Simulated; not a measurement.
# Ge2F3: what a guessed cell relaxes into, part 2 of 3

The task: take a trial cell of Ge2F3 to zero force and stress.

DFT PBE, scalar-relativistic, plane waves, PAW. Earlier steps stand in the parts before.

## 3. Coarse relaxation

File input.yaml:

```yaml
crystal:
  lattice:
    - [3.56425794, 0.0, 0.0]
    - [0.0, 3.56425794, 0.0]
    - [0.0, 0.0, 5.24972009]
  atoms:
    - { symbol: Ge, position: [0.0, 0.0, 0.72112864] }
    - { symbol: Ge, position: [0.5, 0.5, 0.28981033] }
    - { symbol: F, position: [0.5, 0.0, 0.99346125] }
    - { symbol: F, position: [0.0, 0.5, 0.99346125] }
    - { symbol: F, position: [0.0, 0.0, 0.27213845] }
basis:
  ecutwfc: 420
kpoints:
  mp_grid: { grid: [6, 6, 4] }
hamiltonian:
  xc: pbe
scf:
  occupations: { method: gaussian, width: 0.1 }
  lower_state_search: "off"
output:
  forces: true
  stress: true
  eigenvalues: true
relax:
  adjacent_minimum: "off"
  f_tol: 0.04
  max_steps: 70
  cell: { stress_tol: 0.4 }
```

Command:

```console
$ dft run input.yaml --threads 1 --pin off --max-ram 2560MiB --backend cpu --events-out ev --progress --plain --runs-dir out
```

The log of the run:

```text
Warning: RAYON_NUM_THREADS=1 ignored (pool sized by the plan → 1); use --threads N
Engine: dft, aarch64-unknown-linux-gnu
Pseudopotentials: kind: paw
Pseudopotential: Ge, paw, valence charge 14, recommended cutoff 420 eV (normal), Ge.paw
Pseudopotential: F, paw, valence charge 7, recommended cutoff 420 eV (normal), F.paw
Functional definition: PBE
  parameter kappa = 0.804
  parameter beta = 0.06672455060314922
  exchange = pbe_x(kappa = kappa, mu = beta*pi^2/3)
  correlation = pbe_c(beta = beta)
Crystal: 5 atoms, lattice volume = 66.692 Å³
Basis set: ecut = 420 eV, 1277 PW (Γ), exchange–correlation on 48×48×72 points (8 copies of the dense FFT grid, shifted against one another)
Bands: 30, of which v1, the nominal top of the filled ones, is band 25 counted from 1 (24 counted from 0)
Symmetry: 8 space group operations
Space group: P4mm (ITA 99), of the structure as read, at distance tolerance 4.1e-5 Å
k-points: 30 of 144 (time reversal used)
Non-local potential: Ge, projectors of the file, l = 0: 2, l = 1: 2, l = 2: 3, l = 3: 1
Non-local potential: F, projectors of the file, l = 0: 2, l = 1: 2, l = 2: 1
PAW form: soft (Blöchl's): semilocal exchange-correlation on the pseudo side does not see the compensation charge
PAW one-centre angular grid: Ge, 590 points (default); XC on 64 Gauss nodes
PAW one-centre angular grid: F, 110 points (default); XC on 64 Gauss nodes
Initial density: superposition of atomic densities (neutral atoms: chi_scale 0, normalization atom), corrected by the library's trained network
Initial wavefunctions: pseudopotential atomic-orbital guess
Functional: x = pbe(κ = 0.804, μ = 0.2195149727645171), c = pbe(β = 0.06672455060314922)
SCF iter   1: F=—  HF=-11012.493937 eV  |F-HF|=—  |Δ(HF+E_count)|=         —  Δρ=6.86e-3  dr2=1.71e-2  ethr=1.77e-3  ⟨swp⟩=5.8  Hψ=3233  notcnv=0
preconditioner: auto → LDOS  [metal: Δε(μ)=0.040 eV  Ē_g=19.192 eV  σ=0.100 eV  W_gap=0.22  n_scr=20 (ndim 8)  ℏωp=31.8 eV  f_vac=0.022  D(μ)=2.57/eV (n_scr^D=20)  β→1.0]
SCF iter   2: F=—  HF=-11012.492854 eV  |F-HF|=—  |Δ(HF+E_count)|=   1.08e-3  Δρ=2.39e-3  dr2=3.51e-3  ethr=3.49e-5  ⟨swp⟩=2.1  Hψ=1998  notcnv=0  defer=24
SCF iter   3: F=—  HF=-11012.492022 eV  |F-HF|=—  |Δ(HF+E_count)|=   8.33e-4  Δρ=9.55e-4  dr2=6.30e-4  ethr=7.17e-6  ⟨swp⟩=2.0  Hψ=1608  notcnv=0  defer=24
SCF iter   4: F=—  HF=-11012.491954 eV  |F-HF|=—  |Δ(HF+E_count)|=   6.79e-5  Δρ=3.79e-4  dr2=1.71e-4  ethr=1.29e-6  ⟨swp⟩=2.1  Hψ=1522  notcnv=0  defer=24
SCF iter   5: F=—  HF=-11012.491924 eV  |F-HF|=—  |Δ(HF+E_count)|=   3.02e-5  Δρ=1.73e-4  dr2=2.73e-5  ethr=3.48e-7  ⟨swp⟩=2.0  Hψ=1594  notcnv=0  defer=24
SCF iter   6: F=—  HF=-11012.492386 eV  |F-HF|=—  |Δ(HF+E_count)|=   4.63e-4  Δρ=6.64e-5  dr2=6.39e-6  ethr=5.58e-8  ⟨swp⟩=2.0  Hψ=1599  notcnv=0  defer=24
SCF iter   7: F=—  HF=-11012.492386 eV  |F-HF|=—  |Δ(HF+E_count)|=   5.61e-7  Δρ=3.85e-5  dr2=1.49e-6  ethr=1.30e-8  ⟨swp⟩=2.1  Hψ=1573  notcnv=0  defer=24
SCF iter   8: F=—  HF=-11012.492386 eV  |F-HF|=—  |Δ(HF+E_count)|=   2.05e-7  Δρ=1.03e-5  dr2=1.55e-7  ethr=3.04e-9  ⟨swp⟩=2.0  Hψ=1193  notcnv=0  defer=23
SCF iter   9: F=-11012.492386 eV  HF=-11012.492386 eV  |F-HF|=7.94e-9  |Δ(HF+E_count)|=   8.00e-9  Δρ=3.99e-6  dr2=7.98e-9  ethr=2.04e-10  ⟨swp⟩=6.5  Hψ=3162  notcnv=0
SCF 1 converged in 9 iterations: F = -11012.492386 eV  dr2 = 7.98e-9
relax step   1: F+E_penalty+E_count = -11012.49238572 eV  Δ(F+E_penalty+E_count) = +0.000e0 eV  max|allowed force component| = 2.212e0 eV/Å  Δτ_max = 0.0000 Å  P = +6.544 GPa  Ω = 66.692 Å³  (9 SCF iters, dr2 threshold 1.00e-7 eV, accepted)
[... from here on, the SCF cycles and remarks between the steps are left out ...]
relax step   2: F+E_penalty+E_count = -11013.13172336 eV  Δ(F+E_penalty+E_count) = -6.393e-1 eV  max|allowed force component| = 6.940e-1 eV/Å  Δτ_max = 0.1961 Å  P = +2.787 GPa  Ω = 72.214 Å³  energy of the carried Pulay correction = -1.804e-2 eV  (10 SCF iters, dr2 threshold 5.00e-7 eV, accepted)
relax step   3: F+E_penalty+E_count = -11013.28453866 eV  Δ(F+E_penalty+E_count) = -1.528e-1 eV  max|allowed force component| = 9.152e-1 eV/Å  Δτ_max = 0.0905 Å  P = +0.547 GPa  Ω = 74.235 Å³  energy of the carried Pulay correction = -2.429e-2 eV  (8 SCF iters, dr2 threshold 5.00e-7 eV, accepted)
relax step   4: F+E_penalty+E_count = -11013.45123414 eV  Δ(F+E_penalty+E_count) = -1.667e-1 eV  max|allowed force component| = 8.700e-1 eV/Å  Δτ_max = 0.0941 Å  P = -1.556 GPa  Ω = 75.397 Å³  energy of the carried Pulay correction = -2.781e-2 eV  (7 SCF iters, dr2 threshold 5.00e-7 eV, accepted)
relax step   5: F+E_penalty+E_count = -11013.77474517 eV  Δ(F+E_penalty+E_count) = -3.235e-1 eV  max|allowed force component| = 8.193e-1 eV/Å  Δτ_max = 0.1928 Å  P = +1.151 GPa  Ω = 75.582 Å³  energy of the carried Pulay correction = -2.836e-2 eV  (8 SCF iters, dr2 threshold 5.00e-7 eV, accepted)
relax step   6: F+E_penalty+E_count = -11013.79172041 eV  Δ(F+E_penalty+E_count) = -1.698e-2 eV  max|allowed force component| = 6.796e-1 eV/Å  Δτ_max = 0.0991 Å  P = -3.907 GPa  Ω = 82.815 Å³  energy of the carried Pulay correction = -4.896e-2 eV  (8 SCF iters, dr2 threshold 5.00e-7 eV, accepted)
relax step   7: F+E_penalty+E_count = -11013.80719813 eV  Δ(F+E_penalty+E_count) = -1.548e-2 eV  max|allowed force component| = 1.981e0 eV/Å  Δτ_max = 0.0631 Å  P = +1.700 GPa  Ω = 78.980 Å³  energy of the carried Pulay correction = -3.829e-2 eV  (8 SCF iters, dr2 threshold 5.00e-7 eV, accepted)
relax step   8: F+E_penalty+E_count = -11013.71843299 eV  Δ(F+E_penalty+E_count) = +8.877e-2 eV  max|allowed force component| = 1.341e0 eV/Å  Δτ_max = 0.1656 Å  P = -1.301 GPa  Ω = 76.160 Å³  energy of the carried Pulay correction = -3.008e-2 eV  (9 SCF iters, dr2 threshold 5.00e-7 eV, rejected (line search))
relax step   9: F+E_penalty+E_count = -11013.90556567 eV  Δ(F+E_penalty+E_count) = -9.837e-2 eV  max|allowed force component| = 1.698e-1 eV/Å  Δτ_max = 0.0625 Å  P = +1.007 GPa  Ω = 77.889 Å³  energy of the carried Pulay correction = -3.515e-2 eV  (11 SCF iters, accepted)
relax step  10: F+E_penalty+E_count = -11013.90590566 eV  Δ(F+E_penalty+E_count) = -3.400e-4 eV  max|allowed force component| = 1.036e-1 eV/Å  Δτ_max = 0.0121 Å  P = -0.655 GPa  Ω = 78.742 Å³  energy of the carried Pulay correction = -3.761e-2 eV  (7 SCF iters, dr2 threshold 5.00e-7 eV, accepted)
relax step  11: F+E_penalty+E_count = -11013.90835283 eV  Δ(F+E_penalty+E_count) = -2.447e-3 eV  max|allowed force component| = 2.936e-3 eV/Å  Δτ_max = 0.0024 Å  P = +0.005 GPa  Ω = 78.480 Å³  energy of the carried Pulay correction = -3.686e-2 eV  (6 SCF iters, dr2 threshold 5.00e-7 eV, accepted)
relax step  12: F+E_penalty+E_count = -11014.13817827 eV  Δ(F+E_penalty+E_count) = -2.298e-1 eV  max|allowed force component| = 5.079e-2 eV/Å  Δτ_max = 0.0000 Å  P = +3.965 GPa  Ω = 78.480 Å³  stress off target by 8.15e0 GPa  SCF on the basis re-selected at this cell (its energy is not comparable with the rows above)  (9 SCF iters)
relax step  13: F+E_penalty+E_count = -11014.25967620 eV  Δ(F+E_penalty+E_count) = -1.215e-1 eV  max|allowed force component| = 3.496e-2 eV/Å  Δτ_max = 0.0474 Å  P = +2.329 GPa  Ω = 81.748 Å³  energy of the carried Pulay correction = -1.125e-2 eV  (8 SCF iters, dr2 threshold 5.00e-7 eV, accepted)
relax step  14: F+E_penalty+E_count = -11014.31813834 eV  Δ(F+E_penalty+E_count) = -5.846e-2 eV  max|allowed force component| = 3.999e-2 eV/Å  Δτ_max = 0.0579 Å  P = +1.123 GPa  Ω = 85.323 Å³  energy of the carried Pulay correction = -2.932e-2 eV  (8 SCF iters, dr2 threshold 5.00e-7 eV, accepted)
relax step  15: F+E_penalty+E_count = -11014.31628548 eV  Δ(F+E_penalty+E_count) = +1.853e-3 eV  max|allowed force component| = 8.478e-2 eV/Å  Δτ_max = 0.0314 Å  P = -0.088 GPa  Ω = 88.057 Å³  energy of the carried Pulay correction = -4.719e-2 eV  (8 SCF iters, dr2 threshold 5.00e-7 eV, accepted)
relax step  16: F+E_penalty+E_count = -11014.32115667 eV  Δ(F+E_penalty+E_count) = -4.871e-3 eV  max|allowed force component| = 5.062e-2 eV/Å  Δτ_max = 0.0123 Å  P = +0.079 GPa  Ω = 87.499 Å³  energy of the carried Pulay correction = -4.349e-2 eV  (7 SCF iters, dr2 threshold 4.49e-7 eV, accepted)
relax step  17: F+E_penalty+E_count = -11014.32128359 eV  Δ(F+E_penalty+E_count) = -1.269e-4 eV  max|allowed force component| = 3.033e-2 eV/Å  Δτ_max = 0.0027 Å  P = +0.033 GPa  Ω = 87.494 Å³  energy of the carried Pulay correction = -4.345e-2 eV  (5 SCF iters, dr2 threshold 1.60e-7 eV, accepted)
relax step  18: F+E_penalty+E_count = -11014.41154312 eV  Δ(F+E_penalty+E_count) = -9.026e-2 eV  max|allowed force component| = 4.949e-2 eV/Å  Δτ_max = 0.0000 Å  P = +0.974 GPa  Ω = 87.494 Å³  stress off target by 2.73e0 GPa  SCF on the basis re-selected at this cell (its energy is not comparable with the rows above)  (8 SCF iters)
relax step  19: F+E_penalty+E_count = -11014.44290089 eV  Δ(F+E_penalty+E_count) = -3.136e-2 eV  max|allowed force component| = 8.565e-2 eV/Å  Δτ_max = 0.0397 Å  P = +1.210 GPa  Ω = 88.280 Å³  energy of the carried Pulay correction = -1.483e-3 eV  (8 SCF iters, dr2 threshold 5.00e-7 eV, accepted)
relax step  20: F+E_penalty+E_count = -11014.44808269 eV  Δ(F+E_penalty+E_count) = -5.182e-3 eV  max|allowed force component| = 2.106e-1 eV/Å  Δτ_max = 0.0331 Å  P = +1.087 GPa  Ω = 90.085 Å³  energy of the carried Pulay correction = -6.945e-3 eV  (8 SCF iters, dr2 threshold 5.00e-7 eV, accepted)
relax step  21: F+E_penalty+E_count = -11014.43198891 eV  Δ(F+E_penalty+E_count) = +1.609e-2 eV  max|allowed force component| = 5.497e-1 eV/Å  Δτ_max = 0.0158 Å  P = -0.964 GPa  Ω = 92.794 Å³  energy of the carried Pulay correction = -1.746e-2 eV  (8 SCF iters, dr2 threshold 5.00e-7 eV, rejected (line search))
relax step  22: F+E_penalty+E_count = -11014.44733454 eV  Δ(F+E_penalty+E_count) = +7.481e-4 eV  max|allowed force component| = 4.758e-2 eV/Å  Δτ_max = 0.0097 Å  P = +0.160 GPa  Ω = 92.055 Å³  energy of the carried Pulay correction = -1.441e-2 eV  (9 SCF iters, accepted)
relax step  23: F+E_penalty+E_count = -11014.44522441 eV  Δ(F+E_penalty+E_count) = +2.110e-3 eV  max|allowed force component| = 4.177e-2 eV/Å  Δτ_max = 0.0036 Å  P = -0.031 GPa  Ω = 92.624 Å³  energy of the carried Pulay correction = -1.684e-2 eV  (7 SCF iters, dr2 threshold 1.41e-7 eV, accepted)
relax step  24: F+E_penalty+E_count = -11014.44531276 eV  Δ(F+E_penalty+E_count) = -8.835e-5 eV  max|allowed force component| = 1.067e-3 eV/Å  Δτ_max = 0.0015 Å  P = -0.000 GPa  Ω = 92.616 Å³  energy of the carried Pulay correction = -1.680e-2 eV  (6 SCF iters, dr2 threshold 1.09e-7 eV, accepted)
relax step  25: F+E_penalty+E_count = -11014.47514680 eV  Δ(F+E_penalty+E_count) = -2.983e-2 eV  max|allowed force component| = 8.343e-3 eV/Å  Δτ_max = 0.0000 Å  P = +0.259 GPa  Ω = 92.616 Å³  stress off target by 8.89e-1 GPa  SCF on the basis re-selected at this cell (its energy is not comparable with the rows above)  (8 SCF iters)
relax step  26: F+E_penalty+E_count = -11014.47944293 eV  Δ(F+E_penalty+E_count) = -4.296e-3 eV  max|allowed force component| = 5.692e-2 eV/Å  Δτ_max = 0.0134 Å  P = +0.220 GPa  Ω = 93.611 Å³  energy of the carried Pulay correction = -2.240e-3 eV  (7 SCF iters, dr2 threshold 5.00e-7 eV, accepted)
relax step  27: F+E_penalty+E_count = -11014.44336153 eV  Δ(F+E_penalty+E_count) = +3.608e-2 eV  max|allowed force component| = 3.662e-1 eV/Å  Δτ_max = 0.1253 Å  P = +0.345 GPa  Ω = 96.757 Å³  energy of the carried Pulay correction = -1.168e-2 eV  (9 SCF iters, dr2 threshold 2.02e-7 eV, rejected (line search))
relax step  28: F+E_penalty+E_count = -11014.47788412 eV  Δ(F+E_penalty+E_count) = +1.559e-3 eV  max|allowed force component| = 1.098e-1 eV/Å  Δτ_max = 0.0200 Å  P = -0.038 GPa  Ω = 94.849 Å³  energy of the carried Pulay correction = -5.620e-3 eV  (12 SCF iters, accepted)
relax step  29: F+E_penalty+E_count = -11014.47729882 eV  Δ(F+E_penalty+E_count) = +5.853e-4 eV  max|allowed force component| = 9.168e-3 eV/Å  Δτ_max = 0.0073 Å  P = +0.009 GPa  Ω = 95.226 Å³  energy of the carried Pulay correction = -6.762e-3 eV  (7 SCF iters, dr2 threshold 5.00e-7 eV, accepted)
relax step  30: F+E_penalty+E_count = -11014.48645420 eV  Δ(F+E_penalty+E_count) = -9.155e-3 eV  max|allowed force component| = 6.907e-3 eV/Å  Δτ_max = 0.0000 Å  P = +0.075 GPa  Ω = 95.226 Å³  stress off target by 2.53e-1 GPa  SCF on the basis re-selected at this cell (its energy is not comparable with the rows above)  (8 SCF iters)
basis re-selected at this cell: Δ(F+E_penalty+E_count) = -9.155e-3 eV, ΔP = +0.066 GPa vs the last step (what re-selecting the basis moved, of the pressure what is left beyond the Pulay correction that the steps carried, after the strain that the cell walked since its last selection, with what the two solves' SCF thresholds leave and, on support functions, any second-order correction that the steps lacked; it is no measure of the basis error at this ecutwfc). The dense FFT grid was sized anew with the basis: this SCF ran on 24×24×54 points, the steps before it on 24×24×50, so part of this shift can come from that change (see relax.cell in the input reference). This SCF's stress stands 2.53e-1 GPa from its target on what of the cell is left free (relax.cell.stress_tol is 4.00e-1 GPa) and its largest allowed force component is 6.91e-3 eV/Å (relax.f_tol is 4.00e-2 eV/Å): within both
SCF converged after 8 iterations
Free energy (F): -11014.486454 eV
Harris-Foulkes:  -11014.486454 eV  (|F-HF|=4.53e-10)
Internal energy: -11014.471137 eV  (E = F + TS)
E sigma→0 (E₀):  -11014.478796 eV
Entropy (-TS):   -0.015317 eV (-3.063 meV/atom)
Fermi energy:    4.051323 eV
--- Per-component energies (eV) ---
  E_band       = -561.031162
  E_kinetic    = 833.631487
  E_local      = -7634.528127  (includes V_loc(G=0)·N_el)
  E_nonlocal   = 1047.870250
  E_hartree    = 3212.931682
  E_xc         = -386.634018
  E_vxc        = -430.183104  (∫ρ·V_xc dr)
  E_paw        = -4630.333461  (= ΣΔE_a)
  E_vpaw       = -803.691284  (= ΣTr[D̂ρ^β])
  E_aug_tail   = 0.006678  (compensation charges beyond the density's cutoff)
  E_ewald      = -3457.415627
  E_smearing   = -0.015317  (= −TS)
  E_closure    = 0.000000  (closes the sum)
  Σ components = -11014.486454   (vs F -11014.486454, Δ=0.00e0)
--- Forces (eV/Å), atoms counted from 1 ---
  atom   1  Ge     0.00000000     0.00000000    -0.00602830
  atom   2  Ge     0.00000000    -0.00000000     0.00521052
  atom   3  F     -0.00000000    -0.00000000    -0.00304749
  atom   4  F      0.00000000     0.00000000    -0.00304749
  atom   5  F      0.00000000    -0.00000000     0.00690604
  max |Σ_I F_I| component: 6.71e-6 eV/Å
--- Stress (GPa, compression-positive) ---
       -0.014421       0.000000       0.000000
        0.000000      -0.014421      -0.000000
        0.000000      -0.000000       0.252886
  P = ⅓ Tr σ = 0.0747 GPa (0.747 kbar)
--- Band table (eV; the first three rows and the last of 30) ---
  k-point 0: bands = ["-21.4456", "-21.0573", "-21.0411", "-21.0292", "-21.0292", "-20.9930", "-20.7261", "-20.6824", "-20.6824", "-20.6813", "-20.2252", "-19.4926", "-18.6679", "-5.0754", "-3.5576", "-2.7067", "-2.7067", "-1.1778", "-0.7139", "-0.7139", "-0.3773", "0.4002", "0.4002", "1.5104", "5.6830", "7.4969", "7.4969", "8.0389", "10.2052", "10.2052"]
[... 3 lines left out ...]
--- Relaxed structure (26 steps of the walk, 23 accepted, 4 SCFs on fresh bases) ---
  F+E_penalty+E_count = -11014.48645420 eV   max|allowed force component| = 6.907e-3 eV/Å   (the final SCF, on the basis selected at the relaxed cell)
  cell:  # Å, volume = 95.2265 Å³
    - [3.558885405362013, -4.0202070936957385e-34, 2.988262741511391e-16]
    - [-6.347695411098535e-35, 3.558885405362013, -4.4116483107134814e-33]
    - [4.401348951841243e-16, -6.497823433835747e-33, 7.51847295818034]
  atoms:
    - { symbol: Ge, position: [-1.7951494973413147e-17, -9.780249516231412e-34, 0.6583971907100564] }
    - { symbol: Ge, position: [0.5, 0.5, 0.1537579172896599] }
    - { symbol: F, position: [0.5, 2.2100121835020155e-33, 1.0213255136671406] }
    - { symbol: F, position: [7.973754708688507e-18, 0.5, 1.0213255136671406] }
    - { symbol: F, position: [4.093731533775291e-17, -1.8155601311899193e-33, 0.4151937846660015] }
```

Wall time 4.1 min (1 thread of Arm Neoverse V1, shared host); peak memory 0.35 GiB.

Relaxation path:

```
step  E - E(step 1) (eV/cell)  largest force component (eV/Å)  pressure (GPa)  volume (Å³)
   1                   0.0000                          2.2116            6.54        66.69
   2                  -0.6393                          0.6940            2.79        72.21
   3                  -0.7922                          0.9152            0.55        74.23
   4                  -0.9588                          0.8700           -1.56        75.40
   5                  -1.2824                          0.8193            1.15        75.58
   6                  -1.2993                          0.6796           -3.91        82.81
   7                  -1.3148                          1.9806            1.70        78.98
   8                  -1.2260                          1.3407           -1.30        76.16
   9                  -1.4132                          0.1698            1.01        77.89
  10                  -1.4135                          0.1036           -0.66        78.74
  11                  -1.4160                          0.0029            0.01        78.48
  12                  -1.6458                          0.0508            3.97        78.48
  13                  -1.7673                          0.0350            2.33        81.75
  14                  -1.8258                          0.0400            1.12        85.32
  15                  -1.8239                          0.0848           -0.09        88.06
  16                  -1.8288                          0.0506            0.08        87.50
  17                  -1.8289                          0.0303            0.03        87.49
  18                  -1.9192                          0.0495            0.97        87.49
  19                  -1.9505                          0.0857            1.21        88.28
  20                  -1.9557                          0.2106            1.09        90.08
  21                  -1.9396                          0.5497           -0.96        92.79
  22                  -1.9549                          0.0476            0.16        92.06
  23                  -1.9528                          0.0418           -0.03        92.62
  24                  -1.9529                          0.0011            0.00        92.62
  25                  -1.9828                          0.0083            0.26        92.62
  26                  -1.9871                          0.0569            0.22        93.61
  27                  -1.9510                          0.3662            0.35        96.76
  28                  -1.9855                          0.1098           -0.04        94.85
  29                  -1.9849                          0.0092            0.01        95.23
  30                  -1.9941                          0.0069            0.07        95.23
```

Step 1 is the start. Steps 12, 18, 25, 30 each repeat the geometry before them on a plane-wave basis chosen anew, so the energy can jump there without any move. Steps 8, 21, 27 were tried and not accepted. The walk judges its steps with a correction for the finite basis (Pulay term) that this column leaves out, so accepted steps can climb here and lower ones be refused.

|  | before | after | change |
| --- | --- | --- | --- |
| a (Å) | 3.564 | 3.559 | -0.2 % |
| b (Å) | 3.564 | 3.559 | -0.2 % |
| c (Å) | 5.250 | 7.518 | +43.2 % |
| volume (Å³/atom) | 13.34 | 19.05 | +42.8 % |
| shortest distance (Å) | 2.285 | 1.829 | -20.0 % |
| space group (0.01 Å) | P4mm | P4mm | same |

The end holds layers, chains or molecules that no bond joins, and this functional has no dispersion term, so the space between them comes out too large.

The run keeps the 8 symmetry operations of the start, so it could not have lowered the symmetry.

(Part 2 of 3 ends here.)
